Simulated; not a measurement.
# C6H12O: single points with varied inputs

How do the results and run time of C6H12O respond when the settings are drawn wide?

Computed with an electronic-structure code, Gaussian basis. Level: the settings change from run to run.

## Step 1: The molecule

The geometry comes from an earlier relaxation with PBE0-D4 in a triple-zeta def2 set; it is a stationary point, not always the lowest conformer.

SMILES `CCCCC(C)=O`, 19 atoms, charge 0, spin multiplicity 1.

Atoms are counted from 1 here; the program's logs count them from 0.

Bond lengths: C1–C2 1.518 Å, C1–H8 1.092 Å, C1–H9 1.094 Å, C1–H10 1.093 Å, C2–C3 1.521 Å, C2–H11 1.097 Å, C2–H12 1.094 Å, C3–C4 1.516 Å, C3–H13 1.095 Å, C3–H14 1.094 Å, C4–C5 1.513 Å, C4–H15 1.097 Å, C4–H16 1.098 Å, C5–C6 1.505 Å, C5–O7 1.206 Å, C6–H17 1.093 Å, C6–H18 1.089 Å, C6–H19 1.095 Å. Angles: C2–C1–H8 111.6°, C2–C1–H9 111.2°, C2–C1–H10 110.9°, H8–C1–H9 107.7°, H8–C1–H10 107.7°, H9–C1–H10 107.6°, C1–C2–C3 112.6°, C1–C2–H11 109.6°, C1–C2–H12 109.6°, C3–C2–H11 109.2°, C3–C2–H12 109.1°, H11–C2–H12 106.6°, C2–C3–C4 113.2°, C2–C3–H13 109.3°, C2–C3–H14 109.3°, C4–C3–H13 109.1°, C4–C3–H14 108.8°, H13–C3–H14 106.9° and more.

Coordinates:

```
C    -0.31179   -2.58863    1.29876
C    -0.04802   -1.48732    0.28755
C    -0.89386   -0.24849    0.53841
C    -0.63138    0.86572   -0.45603
C     0.69822    1.56385   -0.27424
C     1.14584    2.44282   -1.41133
O     1.35994    1.43541    0.72613
H     0.29857   -3.47215    1.09877
H    -1.36091   -2.89831    1.28246
H    -0.08347   -2.24976    2.31288
H    -0.24724   -1.86051   -0.72457
H     1.00998   -1.20989    0.31571
H    -1.95442   -0.51977    0.50223
H    -0.69586    0.12597    1.54719
H    -0.70255    0.50661   -1.48996
H    -1.39442    1.65155   -0.37415
H     0.32430    3.06278   -1.77872
H     1.98171    3.06636   -1.09916
H     1.46367    1.80939   -2.24554
```

## Step 2: PBE0/ANO-RCC-VTZP

This run has atoms shaken by 0.08 Å, density fitting with cc-pVTZ-jkfit, D3(BJ) with three-body dispersion.

File in.yaml:

```yaml
crystal:
  periodic: [false, false, false]
  atoms:
    - {symbol: C, position_ang: [-0.431006, -2.670978, 1.237618]}
    - {symbol: C, position_ang: [-0.195867, -1.565590, 0.114893]}
    - {symbol: C, position_ang: [-0.858173, -0.331106, 0.547781]}
    - {symbol: C, position_ang: [-0.754593, 0.871550, -0.509543]}
    - {symbol: C, position_ang: [0.745213, 1.402949, -0.221270]}
    - {symbol: C, position_ang: [1.136416, 2.417741, -1.309159]}
    - {symbol: O, position_ang: [1.456349, 1.375031, 0.785350]}
    - {symbol: H, position_ang: [0.214105, -3.522435, 1.056118]}
    - {symbol: H, position_ang: [-1.407150, -2.865553, 1.216344]}
    - {symbol: H, position_ang: [-0.102201, -2.266484, 2.318652]}
    - {symbol: H, position_ang: [-0.265099, -1.877876, -0.733386]}
    - {symbol: H, position_ang: [1.013140, -1.236012, 0.413439]}
    - {symbol: H, position_ang: [-1.929522, -0.509301, 0.580437]}
    - {symbol: H, position_ang: [-0.793404, 0.041879, 1.622446]}
    - {symbol: H, position_ang: [-0.713173, 0.448850, -1.422035]}
    - {symbol: H, position_ang: [-1.522343, 1.595378, -0.316666]}
    - {symbol: H, position_ang: [0.328942, 3.186707, -1.690325]}
    - {symbol: H, position_ang: [2.064581, 3.102048, -1.063852]}
    - {symbol: H, position_ang: [1.618067, 1.845344, -2.379591]}
basis:
  gaussian: {orbitals: ANO-RCC-VTZP, fitting: {mean_field: cc-pVTZ-jkfit}}
hamiltonian: {xc: {name: PBE0}, dispersion: d3bjatm}
output: {forces: true}
```

On the command line:

```console
> dft run in.yaml --threads 2 --pin off --events-out ev --progress --plain --max-ram 32768MiB --backend cuda --devices 0, --max-vram 18GiB
```

The program printed (excerpt; [...] marks lines left out):

```text
Functional definition: PBE0
  name "PBE0"
  cite "Adamo & Barone, J. Chem. Phys. 110, 6158 (1999) doi:10.1063/1.478522"
  cite "Perdew, Burke & Ernzerhof, Phys. Rev. Lett. 77, 3865 (1996) doi:10.1103/PhysRevLett.77.3865"
  parent pbe
[...]
913 factors; integrals over basis functions are off by at most 4.1e-1 eV
[...]
mean field -8458.58226574 eV, -310.8471648329 hartree, gradient 8.0e-5 eV, S^2 0.000000; 0 other end points of the search recorded, 0 dependent functions left out
[...]
reference -8458.58232537 eV, -310.8471670243 hartree; 28, 28 occupied and 350, 350 virtual orbitals, 913 factors
Total energy: -8458.93052116 eV, -310.8599629837 hartree
Relativity: scalar
Atom 0 at    -0.431006    -2.670978     1.237618 Å, force     4.710390     2.733875     0.812653 eV/Å
Atom 1 at    -0.195867    -1.565590     0.114893 Å, force     6.169350     3.409290    14.152607 eV/Å
Atom 2 at    -0.858173    -0.331106     0.547781 Å, force    -3.443394     2.512324    -0.540925 eV/Å
Atom 3 at    -0.754593     0.871550    -0.509543 Å, force     3.651432    -1.511850     6.195393 eV/Å
Atom 4 at     0.745213     1.402949    -0.221270 Å, force    -0.215464     3.573712     0.167730 eV/Å
Atom 5 at     1.136416     2.417741    -1.309159 Å, force     2.700280     1.029360    -3.592600 eV/Å
Atom 6 at     1.456349     1.375031     0.785350 Å, force    -2.127911    -1.231567    -1.954902 eV/Å
Atom 7 at     0.214105    -3.522435     1.056118 Å, force    -0.227510    -0.372371    -0.100728 eV/Å
Atom 8 at    -1.407150    -2.865553     1.216344 Å, force    -4.007257    -1.371574     0.328657 eV/Å
Atom 9 at    -0.102201    -2.266484     2.318652 Å, force    -0.903147    -0.687472    -2.505263 eV/Å
Atom 10 at    -0.265099    -1.877876    -0.733386 Å, force    -1.078476    -3.322206    -9.932122 eV/Å
Atom 11 at     1.013140    -1.236012     0.413439 Å, force    -2.823600    -1.237835    -1.707397 eV/Å
Atom 12 at    -1.929522    -0.509301     0.580437 Å, force    -0.742800    -0.414198    -0.253028 eV/Å
Atom 13 at    -0.793404     0.041879     1.622446 Å, force     1.168747    -0.625181    -1.416087 eV/Å
Atom 14 at    -0.713173     0.448850    -1.422035 Å, force    -0.351769    -0.992064    -3.402296 eV/Å
Atom 15 at    -1.522343     1.595378    -0.316666 Å, force    -0.007912     0.637240    -0.214219 eV/Å
Atom 16 at     0.328942     3.186707    -1.690325 Å, force     1.133838    -1.981876     0.821035 eV/Å
Atom 17 at     2.064581     3.102048    -1.063852 Å, force    -1.803488    -1.536933     0.110851 eV/Å
Atom 18 at     1.618067     1.845344    -2.379591 Å, force    -1.801308     1.389325     3.030641 eV/Å
Dipole moment:    -0.409945     0.005856    -0.431114 e Å
```

Wall time 7 s (1 × H100 (card shared with other runs) with 2 threads of AMD EPYC 7R13, shared host); peak host memory 1.3 GiB.

Largest force 15.811 eV/Å, dipole 2.86 D.

## Step 3: B3LYP5/def2-TZVPD

Set apart from the defaults: the search for lower states set to full.

File in.yaml:

```yaml
crystal:
  periodic: [false, false, false]
  atoms:
    - {symbol: C, position_ang: [-0.311786, -2.588632, 1.298758]}
    - {symbol: C, position_ang: [-0.048023, -1.487322, 0.287549]}
    - {symbol: C, position_ang: [-0.893863, -0.248487, 0.538414]}
    - {symbol: C, position_ang: [-0.631378, 0.865716, -0.456025]}
    - {symbol: C, position_ang: [0.698218, 1.563849, -0.274235]}
    - {symbol: C, position_ang: [1.145838, 2.442819, -1.411329]}
    - {symbol: O, position_ang: [1.359943, 1.435411, 0.726129]}
    - {symbol: H, position_ang: [0.298565, -3.472154, 1.098767]}
    - {symbol: H, position_ang: [-1.360914, -2.898311, 1.282460]}
    - {symbol: H, position_ang: [-0.083468, -2.249763, 2.312881]}
    - {symbol: H, position_ang: [-0.247240, -1.860513, -0.724572]}
    - {symbol: H, position_ang: [1.009980, -1.209895, 0.315705]}
    - {symbol: H, position_ang: [-1.954419, -0.519765, 0.502232]}
    - {symbol: H, position_ang: [-0.695856, 0.125967, 1.547189]}
    - {symbol: H, position_ang: [-0.702546, 0.506608, -1.489957]}
    - {symbol: H, position_ang: [-1.394424, 1.651547, -0.374147]}
    - {symbol: H, position_ang: [0.324298, 3.062780, -1.778725]}
    - {symbol: H, position_ang: [1.981709, 3.066360, -1.099156]}
    - {symbol: H, position_ang: [1.463668, 1.809385, -2.245540]}
basis:
  gaussian: {orbitals: def2-TZVPD}
hamiltonian: {xc: {name: B3LYP5}}
scf: {lower_state_search: full}
```

Launched as before.

The program printed (excerpt; [...] marks lines left out):

```text
Functional definition: B3LYP5
  name "B3LYP5"
  cite "Stephens, Devlin, Chabalowski & Frisch, J. Phys. Chem. 98, 11623 (1994) doi:10.1021/j100096a001"
  cite "Becke, Phys. Rev. A 38, 3098 (1988) doi:10.1103/PhysRevA.38.3098"
  cite "Lee, Yang & Parr, Phys. Rev. B 37, 785 (1988) doi:10.1103/PhysRevB.37.785"
  cite "Vosko, Wilk & Nusair, Can. J. Phys. 58, 1200 (1980) doi:10.1139/p80-159"
[...]
1840 factors; their error is unknown
[...]
mean field -8463.23376228 eV, -311.0181041778 hartree, gradient 1.4e-5 eV, S^2 0.000000; 0 other end points of the search recorded, 0 dependent functions left out
reference -8463.23412340 eV, -311.0181174487 hartree; 28, 28 occupied and 342, 342 virtual orbitals, 1840 factors
Total energy: -8463.23412340 eV, -311.0181174487 hartree
```

Run time: 6 s. Hardware: 1 × H100 (card shared with other runs) with 2 threads of AMD EPYC 7R13, shared host; peak host memory 0.87 GiB.

## Step 4: wB97M-V/def2-mTZVP

This run has charge +1, multiplicity 2, atoms shaken by 0.08 Å, a grid of angular degree 11.

File in.yaml:

```yaml
crystal:
  periodic: [false, false, false]
  atoms:
    - {symbol: C, position_ang: [-0.283282, -2.643036, 1.361625]}
    - {symbol: C, position_ang: [0.063079, -1.554609, 0.241711]}
    - {symbol: C, position_ang: [-0.802281, -0.081263, 0.620231]}
    - {symbol: C, position_ang: [-0.567630, 0.811496, -0.436753]}
    - {symbol: C, position_ang: [0.763490, 1.489722, -0.318066]}
    - {symbol: C, position_ang: [1.225061, 2.376348, -1.424130]}
    - {symbol: O, position_ang: [1.420637, 1.531922, 0.701953]}
    - {symbol: H, position_ang: [0.264298, -3.202841, 0.997167]}
    - {symbol: H, position_ang: [-1.395706, -2.895978, 1.330332]}
    - {symbol: H, position_ang: [-0.080033, -2.361549, 2.341497]}
    - {symbol: H, position_ang: [-0.237616, -1.921725, -0.789347]}
    - {symbol: H, position_ang: [1.033117, -1.072953, 0.273238]}
    - {symbol: H, position_ang: [-1.937899, -0.411728, 0.597089]}
    - {symbol: H, position_ang: [-0.808283, 0.222287, 1.538543]}
    - {symbol: H, position_ang: [-0.639875, 0.506536, -1.495620]}
    - {symbol: H, position_ang: [-1.510181, 1.734136, -0.317673]}
    - {symbol: H, position_ang: [0.254018, 3.058292, -1.586686]}
    - {symbol: H, position_ang: [1.997498, 3.173204, -1.020539]}
    - {symbol: H, position_ang: [1.484604, 1.990762, -2.232590]}
basis:
  gaussian: {orbitals: def2-mTZVP, final_grid: {core_spheres: 5, valence_spheres: 4, degree: 11}}
total_charge: 1
magnetization: {spin_polarized: true, initial_magnetization: 1}
hamiltonian: {xc: {name: wB97M-V}}
output: {forces: true}
```

On the command line:

```console
> dft run in.yaml --threads 2 --pin off --events-out ev --progress --plain --max-ram 32768MiB --backend cpu
```

The program printed:

```text
Functional definition: wB97M-V
  name "wB97M-V"
  cite "Mardirossian & Head-Gordon, J. Chem. Phys. 144, 214110 (2016) doi:10.1063/1.4952647"
  cite "Becke, J. Chem. Phys. 107, 8554 (1997) doi:10.1063/1.475007"
  cite "Vydrov & Van Voorhis, J. Chem. Phys. 133, 244103 (2010) doi:10.1063/1.3521275"
  # Of w^i u^j: cxij and so on, Table III.
  parameter omega = 0.3/bohr
  parameter cx = 0.15
  parameter cx01 = 1.007
  parameter cx10 = 0.259
  parameter css00 = 0.443
  parameter css04 = -1.437
  parameter css10 = -4.535
  parameter css20 = -3.390
  parameter css43 = 4.278
  parameter cos00 = 1.000
  parameter cos10 = 1.358
  parameter cos20 = 2.924
  parameter cos21 = -8.812
  parameter cos60 = -1.390
  parameter cos61 = 9.142
  parameter b = 6.0
  parameter c = 0.01
  gx(w, u) = 1 - cx + cx01*u + cx10*w
  gss(w, u) = css00 + css04*u^4 + css10*w + css20*w^2 + css43*w^4*u^3
  gos(w, u) = cos00 + cos10*w + (cos20 + cos21*u)*w^2 + (cos60 + cos61*u)*w^6
  exchange = spin_sum(e_x_unif_sr(omega)*gx(b97_w, b97_u_x)) + cx*exact_x_sr(omega) + exact_x_lr(omega)
  correlation = spin_sum(e_c_pw_mod_same_spin*gss(b97_w, b97_u_same))
      + integral(e_c_pw_mod_opposite_spin*gos(b97_w_opposite, b97_u_opposite)) + vv10(b, c)
1699 factors; integrals over basis functions are off by at most 1.1e-3 eV
502 factors; integrals over basis functions are off by at most 1.0e-5 eV
mean field evaluation 1: about -8435.7602 eV, gradient 5.5e1 eV
mean field evaluation 2: about -8434.8760 eV, gradient 6.1e1 eV
mean field evaluation 4: about -8448.7937 eV, gradient 2.8e0 eV
mean field evaluation 8: about -8448.9399 eV, gradient 9.1e-1 eV
mean field evaluation 16: about -8449.0638 eV, gradient 5.4e-1 eV
mean field evaluation 32: about -8448.9478 eV, gradient 4.9e0 eV
mean field -8449.08082227 eV, -310.4979932259 hartree, gradient 1.8e-5 eV, S^2 0.756820; 2 other end points of the search recorded, 0 dependent functions left out
the calculation of the forces begins
reference -8449.08084157 eV, -310.4979939349 hartree; 28, 27 occupied and 146, 147 virtual orbitals, 1699 factors
Total energy: -8449.08084157 eV, -310.4979939349 hartree
Atom 0 at    -0.283282    -2.643036     1.361625 Å, force    -9.846509    10.555060     2.114643 eV/Å
Atom 1 at     0.063079    -1.554609     0.241711 Å, force    -3.551219     3.042665     2.082578 eV/Å
Atom 2 at    -0.802281    -0.081263     0.620231 Å, force    -3.200018    -8.300242    -5.237214 eV/Å
Atom 3 at    -0.567630     0.811496    -0.436753 Å, force    -2.702986     4.277097    -1.207004 eV/Å
Atom 4 at     0.763490     1.489722    -0.318066 Å, force     0.361250     1.333081     0.495112 eV/Å
Atom 5 at     1.225061     2.376348    -1.424130 Å, force    -2.691884     8.022350     7.337771 eV/Å
Atom 6 at     1.420637     1.531922     0.701953 Å, force    -0.393103    -0.421694    -0.384520 eV/Å
Atom 7 at     0.264298    -3.202841     0.997167 Å, force     8.890924   -11.602504    -4.862885 eV/Å
Atom 8 at    -1.395706    -2.895978     1.330332 Å, force     1.661409     0.029790    -0.337774 eV/Å
Atom 9 at    -0.080033    -2.361549     2.341497 Å, force     0.787737     0.661776     1.551375 eV/Å
Atom 10 at    -0.237616    -1.921725    -0.789347 Å, force     0.467171     0.638426     1.340819 eV/Å
Atom 11 at     1.033117    -1.072953     0.273238 Å, force     0.915209    -1.118471    -0.045748 eV/Å
Atom 12 at    -1.937899    -0.411728     0.597089 Å, force     1.965285     0.414240    -0.530863 eV/Å
Atom 13 at    -0.808283     0.222287     1.538543 Å, force     1.261324     2.040208     5.561673 eV/Å
Atom 14 at    -0.639875     0.506536    -1.495620 Å, force    -0.141403    -0.287245     0.578144 eV/Å
Atom 15 at    -1.510181     1.734136    -0.317673 Å, force     3.192070    -1.882361    -0.526345 eV/Å
Atom 16 at     0.254018     3.058292    -1.586686 Å, force     1.955770    -1.565552     0.129092 eV/Å
Atom 17 at     1.997498     3.173204    -1.020539 Å, force    -1.240241    -1.992660    -0.916374 eV/Å
Atom 18 at     1.484604     1.990762    -2.232590 Å, force     2.309214    -3.843965    -7.142481 eV/Å
Dipole moment:    -0.024287     0.909609    -0.627085 e Å
```

It took 23 s on 2 threads of AMD EPYC 7R13, shared host; peak memory 0.83 GiB.

Largest force 15.405 eV/Å, ⟨S²⟩ 0.757.

## Step 5: SVWN5/6-31G

File in.yaml:

```yaml
crystal:
  periodic: [false, false, false]
  atoms:
    - {symbol: C, position_ang: [-0.311786, -2.588632, 1.298758]}
    - {symbol: C, position_ang: [-0.048023, -1.487322, 0.287549]}
    - {symbol: C, position_ang: [-0.893863, -0.248487, 0.538414]}
    - {symbol: C, position_ang: [-0.631378, 0.865716, -0.456025]}
    - {symbol: C, position_ang: [0.698218, 1.563849, -0.274235]}
    - {symbol: C, position_ang: [1.145838, 2.442819, -1.411329]}
    - {symbol: O, position_ang: [1.359943, 1.435411, 0.726129]}
    - {symbol: H, position_ang: [0.298565, -3.472154, 1.098767]}
    - {symbol: H, position_ang: [-1.360914, -2.898311, 1.282460]}
    - {symbol: H, position_ang: [-0.083468, -2.249763, 2.312881]}
    - {symbol: H, position_ang: [-0.247240, -1.860513, -0.724572]}
    - {symbol: H, position_ang: [1.009980, -1.209895, 0.315705]}
    - {symbol: H, position_ang: [-1.954419, -0.519765, 0.502232]}
    - {symbol: H, position_ang: [-0.695856, 0.125967, 1.547189]}
    - {symbol: H, position_ang: [-0.702546, 0.506608, -1.489957]}
    - {symbol: H, position_ang: [-1.394424, 1.651547, -0.374147]}
    - {symbol: H, position_ang: [0.324298, 3.062780, -1.778725]}
    - {symbol: H, position_ang: [1.981709, 3.066360, -1.099156]}
    - {symbol: H, position_ang: [1.463668, 1.809385, -2.245540]}
basis:
  gaussian: {orbitals: 6-31G}
hamiltonian: {xc: {name: SVWN5}}
output: {forces: true}
```

The command is unchanged.

The program printed (excerpt; [...] marks lines left out):

```text
Functional definition: SVWN5
  name "SVWN5"
  cite "Dirac, Proc. Camb. Phil. Soc. 26, 376 (1930) doi:10.1017/S0305004100016108"
  cite "Slater, Phys. Rev. 81, 385 (1951) doi:10.1103/PhysRev.81.385"
  cite "Vosko, Wilk & Nusair, Can. J. Phys. 58, 1200 (1980) doi:10.1139/p80-159"
[...]
1221 factors; integrals over basis functions are off by at most 1.8e-4 eV
[...]
mean field -8387.49603888 eV, -308.2347941800 hartree, gradient 2.5e-5 eV, S^2 0.000000; 0 other end points of the search recorded, 0 dependent functions left out
[...]
reference -8387.49606412 eV, -308.2347951076 hartree; 28, 28 occupied and 59, 59 virtual orbitals, 1221 factors
Total energy: -8387.49606412 eV, -308.2347951076 hartree
Atom 0 at    -0.311786    -2.588632     1.298758 Å, force     0.085012     0.295372    -0.290361 eV/Å
[...]
Atom 9 at    -0.083468    -2.249763     2.312881 Å, force     0.092460     0.157143     0.418417 eV/Å
Atom 10 at    -0.247240    -1.860513    -0.724572 Å, force    -0.087051    -0.140174    -0.452034 eV/Å
Atom 11 at     1.009980    -1.209895     0.315705 Å, force     0.485816     0.184180     0.026251 eV/Å
Atom 12 at    -1.954419    -0.519765     0.502232 Å, force    -0.455509    -0.149336     0.009055 eV/Å
Atom 13 at    -0.695856     0.125967     1.547189 Å, force     0.162876     0.177909     0.473254 eV/Å
Atom 14 at    -0.702546     0.506608    -1.489957 Å, force    -0.032306    -0.190051    -0.452813 eV/Å
Atom 15 at    -1.394424     1.651547    -0.374147 Å, force    -0.374583     0.331814     0.027901 eV/Å
Atom 16 at     0.324298     3.062780    -1.778725 Å, force    -0.322758     0.269384    -0.159188 eV/Å
Atom 17 at     1.981709     3.066360    -1.099156 Å, force     0.340283     0.244904     0.142520 eV/Å
Atom 18 at     1.463668     1.809385    -2.245540 Å, force     0.152334    -0.232422    -0.369673 eV/Å
Dipole moment:    -0.305897     0.064343    -0.471638 e Å
```

It took 1.6 s on 2 threads of AMD EPYC 7R13, shared host; peak memory 0.83 GiB.

Largest force 2.948 eV/Å, dipole 2.72 D.

(Part 1 of 2 ends here.)
